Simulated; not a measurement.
**SiGe₂ (triplet): one geometry, many settings at a displaced geometry (v1)**

Aim: run SiGe₂ (triplet) at one geometry under a spread of methods and options, and see what each costs and gives.

Program: an electronic-structure code, Gaussian basis. Level of theory: the settings change from run to run. These are calculated values, not measurements.

30 further runs of the same task are left out: 14 that didn't finish, 16 set aside as unsound or not needed. Runs told in other sessions of the task aren't counted.

## 1. What is computed

The geometry is a PBE0/def2-TZVP stationary point (not a proven minimum) with its atoms shifted at random (size 0.040 Å). No spin-orbit coupling is included. The filled d shell of Ge may be among the frozen orbitals whatever the setting's name suggests.

3 atoms, charge 0, spin multiplicity 3.

Atoms are counted from 1 here; the program's logs count them from 0.

Bond lengths: Ge1–Ge2 2.464 Å, Ge1–Si3 2.345 Å, Ge2–Si3 2.280 Å. Angles: Ge2–Ge1–Si3 56.5°, Ge1–Ge2–Si3 59.1°, Ge1–Si3–Ge2 64.4°.

## 2. BCCD/cc-pVDZ

in.yaml

```yaml
crystal:
  periodic: [false, false, false]
  atoms:
    - {symbol: Ge, position_ang: [-0.007286, 0.324857, 1.239986]}
    - {symbol: Ge, position_ang: [-0.008119, 0.308714, -1.224373]}
    - {symbol: Si, position_ang: [0.039845, -1.638660, -0.040383]}
basis:
  gaussian: {orbitals: cc-pVDZ}
magnetization: {spin_polarized: false, initial_magnetization: 2}
hamiltonian: {xc: {name: PBE}}
correlation: {method: bccd, electrons: outside_noble_gas, diis_vectors: 12}
scf: {lower_state_search: off}
```

Command:

```bash
$ dft run in.yaml --threads 1 --pin off --events-out ev --progress --plain --max-ram 2393MiB
```

The log of the run, cut to the lines that bear on the results:

```text
Functional definition: PBE
  name "PBE"
  cite "Perdew, Burke & Ernzerhof, Phys. Rev. Lett. 77, 3865 (1996) doi:10.1103/PhysRevLett.77.3865"
  parent pbe
[...]
843 factors; integrals over basis functions are off by at most 7.5e-4 eV
[...]
mean field -120889.88476408 eV, -4442.6213229730 hartree, gradient 4.9e-6 eV, S^2 2.000000; 0 other end points of the search recorded, 0 dependent functions left out
33 core orbitals not correlated: weight in the atoms' cores, before any rotation towards them, 0.999 or more for the frozen orbitals, at most 0.000 for the correlated occupied ones
reference -120804.93522264 eV, -4439.4994849058 hartree; 7, 5 occupied and 32, 34 virtual orbitals, 843 factors
second order -6.85979518 eV of doubles, -0.38322895 eV of singles
cycle   1  -7.13364839 eV  change    1.0e-1 eV  update   1.1e-1
[...]
cycle  14  -7.48299531 eV  change   -2.6e-6 eV  update   1.2e-5
Total energy: -120812.41821794 eV, -4439.7744799112 hartree
Checks for a lower state left out: stability, starts, cluster_reference, orbital_swaps, neighbouring_geometries, increment
```

Run time: 3.5 s. Hardware: 1 thread of Arm Neoverse V2, shared host.

From the report: correlation -7.4830 eV; largest double amplitude 0.08.

## 3. NEVPT2(6,7)/cc-pVDZ

in.yaml: that of step 2 with these lines changed.

```diff
@@ -9,4 +9,4 @@
 magnetization: {spin_polarized: false, initial_magnetization: 2}
-hamiltonian: {xc: {name: PBE}}
-correlation: {method: bccd, electrons: outside_noble_gas, diis_vectors: 12}
+correlation: {method: sc_nevpt2, electrons: outside_noble_gas, active_space: {window: {electrons: 6, orbitals: 7}}}
+accuracy: high
 scf: {lower_state_search: off}
```

Same command.

The log of the run, cut to the lines that bear on the results:

```text
Functional definition: HF
  name "HF"
  cite "Fock, Z. Phys. 61, 126 (1930) doi:10.1007/BF01340294"
  parent pbe
[...]
1493 factors; integrals over basis functions are off by at most 4.4e-9 eV
[...]
mean field -120805.95614090 eV, -4439.5370029598 hartree, gradient 2.0e-8 eV, S^2 2.000000; 0 other end points of the search recorded, 0 dependent functions left out
reference -120805.95614090 eV, -4439.5370029598 hartree; 40, 38 occupied and 32, 34 virtual orbitals, 1493 factors
state -120807.15500204 eV, -4439.5810602944 hartree
state -120807.15500204 eV, -4439.5810602944 hartree; corrected -120812.38682926 eV, -4439.7733263982 hartree
Total energy: -120812.38682926 eV, -4439.7733263982 hartree
Checks for a lower state left out: stability, starts, cluster_reference, orbital_swaps, neighbouring_geometries, increment
```

It took 15 s on 1 thread of Arm Neoverse V2, shared host; peak memory 0.36 GiB.

From the report: 617 determinants; active occupations 1.95, 1.91, 1.01, 0.99, 0.06, 0.04, 0.03.

## 4. CASSCF(4,4)/cc-pVDZ

in.yaml: that of step 3 with these lines changed.

```diff
@@ -9,4 +9,2 @@
 magnetization: {spin_polarized: false, initial_magnetization: 2}
-correlation: {method: sc_nevpt2, electrons: outside_noble_gas, active_space: {window: {electrons: 6, orbitals: 7}}}
-accuracy: high
-scf: {lower_state_search: off}
+correlation: {active_space: {window: {electrons: 4, orbitals: 4}, states: [{multiplicity: 3, weights: [1, 1, 0.5]}], root: 1}}
```

Same command.

The log of the run, cut to the lines that bear on the results:

```text
Functional definition: HF
  name "HF"
  cite "Fock, Z. Phys. 61, 126 (1930) doi:10.1007/BF01340294"
  parent pbe
[...]
1456 factors; integrals over basis functions are off by at most 1.6e-7 eV
[...]
mean field -120805.95614059 eV, -4439.5370029486 hartree, gradient 4.2e-6 eV, S^2 2.000000; 13 other end points of the search recorded, 0 dependent functions left out
reference -120805.95614059 eV, -4439.5370029486 hartree; 40, 38 occupied and 32, 34 virtual orbitals, 1456 factors
state -120806.19406750 eV, -4439.5457466014 hartree
state -120805.23158928 eV, -4439.5103761792 hartree
state -120804.81016549 eV, -4439.4948891403 hartree
Total energy: -120805.23158928 eV, -4439.5103761792 hartree
```

Run time: 24 s. Hardware: 1 thread of Arm Neoverse V2, shared host.

From the report: 36 determinants; active occupations (of the averaged states) 1.40, 1.37, 1.20, 0.04.

## 5. CCSD(T) on UHF/cc-pVDZ

in.yaml

```yaml
crystal:
  periodic: [false, false, false]
  atoms:
    - {symbol: Ge, position_ang: [-0.007286, 0.324857, 1.239986]}
    - {symbol: Ge, position_ang: [-0.008119, 0.308714, -1.224373]}
    - {symbol: Si, position_ang: [0.039845, -1.638660, -0.040383]}
basis:
  gaussian: {orbitals: cc-pVDZ}
magnetization: {spin_polarized: true, initial_magnetization: 2}
correlation: {method: ccsd_t, electrons: outside_noble_gas}
scf: {lower_state_search: full}
```

The command is unchanged.

The log of the run, cut to the lines that bear on the results:

```text
Functional definition: HF
  name "HF"
  cite "Fock, Z. Phys. 61, 126 (1930) doi:10.1007/BF01340294"
  parent pbe
[...]
843 factors; integrals over basis functions are off by at most 7.5e-4 eV
[...]
mean field -120806.10620888 eV, -4439.5425178565 hartree, gradient 2.7e-6 eV, S^2 2.024436; 33 other end points of the search recorded, 0 dependent functions left out
determinant -120806.10620888 eV, -4439.5425178565 hartree, with singles and doubles -120813.05216518 eV, -4439.7977770423 hartree
determinant -120805.49123036 eV, -4439.5199178129 hartree, with singles and doubles -120812.27607356 eV, -4439.7692562015 hartree
determinant -120805.38502649 eV, -4439.5160148926 hartree, with singles and doubles -120811.96375718 eV, -4439.7577787863 hartree
determinant -120804.99949036 eV, -4439.5018467012 hartree, with singles and doubles -120811.90056524 eV, -4439.7554565251 hartree
[...]
determinant -120803.71353943 eV, -4439.4545888759 hartree, with singles and doubles -120809.90088058 eV, -4439.6819694693 hartree
determinant -120803.53235944 eV, -4439.4479306343 hartree, with singles and doubles -120809.87663015 eV, -4439.6810782824 hartree
determinant -120803.44734438 eV, -4439.4448063885 hartree, with singles and doubles -120810.08937435 eV, -4439.6888964877 hartree
33 core orbitals not correlated: weight in the atoms' cores, before any rotation towards them, 1.000 or more for the frozen orbitals, at most 0.000 for the correlated occupied ones
reference -120806.10620888 eV, -4439.5425178565 hartree; 7, 5 occupied and 32, 34 virtual orbitals, 843 factors
second order -6.22641477 eV of doubles, -0.00000000 eV of singles
cycle   1  -6.94648295 eV  change   -5.3e-4 eV  update   5.3e-3
[...]
cycle  12  -6.95169385 eV  change    4.4e-6 eV  update   5.7e-6
perturbative correction -0.47096069 eV, -0.0173074860 hartree
Total energy: -120813.52886342 eV, -4439.8152953795 hartree
```

Run time: 87 s. Hardware: 1 thread of Arm Neoverse V2, shared host.

From the report: ⟨S²⟩ of the determinant 2.024 (pure triplet: 2.00); correlation -7.4227 eV; T1 0.035; largest double amplitude 0.08.

## 6. CCSDT on UHF/STO-3G

in.yaml: that of step 5 with these lines changed.

```diff
@@ -7,5 +7,5 @@
 basis:
-  gaussian: {orbitals: cc-pVDZ}
+  gaussian: {orbitals: STO-3G}
 magnetization: {spin_polarized: true, initial_magnetization: 2}
-correlation: {method: ccsd_t, electrons: outside_noble_gas}
-scf: {lower_state_search: full}
+correlation: {method: ccsdt, electrons: outside_noble_gas}
+scf: {lower_state_search: light}
```

The command is unchanged.

The log of the run, cut to the lines that bear on the results:

```text
Functional definition: HF
  name "HF"
  cite "Fock, Z. Phys. 61, 126 (1930) doi:10.1007/BF01340294"
  parent pbe
[...]
630 factors; integrals over basis functions are off by at most 3.5e-8 eV
[...]
mean field -119429.67940017 eV, -4388.9597656120 hartree, gradient 1.8e-6 eV, S^2 2.487692; 47 other end points of the search recorded, 0 dependent functions left out
determinant -119429.67940017 eV, -4388.9597656120 hartree, with singles and doubles -119432.98333566 eV, -4389.0811830017 hartree
determinant -119429.67086831 eV, -4388.9594520719 hartree, with singles and doubles -119433.13589743 eV, -4389.0867895436 hartree
determinant -119429.60176456 eV, -4388.9569125561 hartree, with singles and doubles -119433.20964649 eV, -4389.0894997714 hartree
determinant -119429.50282811 eV, -4388.9532767084 hartree, with singles and doubles -119433.22898669 eV, -4389.0902105106 hartree
[...]
determinant -119429.67086831 eV, -4388.9594520719 hartree, with singles and doubles -119433.22399412 eV, -4389.0900270370 hartree
determinant -119429.60176456 eV, -4388.9569125561 hartree, with singles and doubles -119433.24874981 eV, -4389.0909367919 hartree
determinant -119429.50282811 eV, -4388.9532767084 hartree, with singles and doubles -119433.24645256 eV, -4389.0908523694 hartree
determinant -119429.41830291 eV, -4388.9501704648 hartree, with singles and doubles -119433.22838844 eV, -4389.0901885253 hartree
33 core orbitals not correlated, not the lowest: weight in the atoms' cores, before any rotation towards them, 0.927 or more for the frozen orbitals, at most 0.118 for the correlated occupied ones
reference -119429.50282811 eV, -4388.9532767084 hartree; 7, 5 occupied and 5, 7 virtual orbitals, 630 factors
second order -3.27069732 eV of doubles, -0.00000000 eV of singles
cycle   1  -3.43710324 eV  change   -1.7e-1 eV  update   1.2e-1
[...]
cycle  26  -4.03824608 eV  change   -7.9e-7 eV  update   8.7e-7
Total energy: -119433.54107419 eV, -4389.1016795147 hartree
```

It took 80 s on 1 thread of Arm Neoverse V2, shared host.

From the report: ⟨S²⟩ of the determinant 2.072 (pure triplet: 2.00); correlation -4.0382 eV; T1 0.063; largest double amplitude 0.12.

## 7. All runs side by side

```
                                             level         correlated  functions   energy (eV)   time
                    BCCD/cc-pVDZ (on PBE orbitals)  outside noble gas         72  -120812.4182  3.5 s
                               NEVPT2(6,7)/cc-pVDZ  outside noble gas         72  -120812.3868   15 s
CASSCF(4,4)/cc-pVDZ (excited root 1 of an average)                            72  -120805.2316   24 s
                            CCSD(T) on UHF/cc-pVDZ  outside noble gas         72  -120813.5289   87 s
                               CCSDT on UHF/STO-3G  outside noble gas         45  -119433.5411   80 s
```

## 8. Summary of results

```
quantity                                  value
    runs                                      5
quickest  BCCD/cc-pVDZ (on PBE orbitals), 3.5 s
 slowest           CCSD(T) on UHF/cc-pVDZ, 87 s
```

Total energies in different bases, with other cores or another treatment of relativity can't be set against each other. «valence» and «outside noble gas» are the program's key words; the logs give how many orbitals each freezes, and for Ga to Kr the 3d shell needn't follow the word's plain sense. CCSD(T) on UHF/cc-pVDZ took 25 times as long as BCCD/cc-pVDZ (on PBE orbitals); the jobs differ in more than the method.
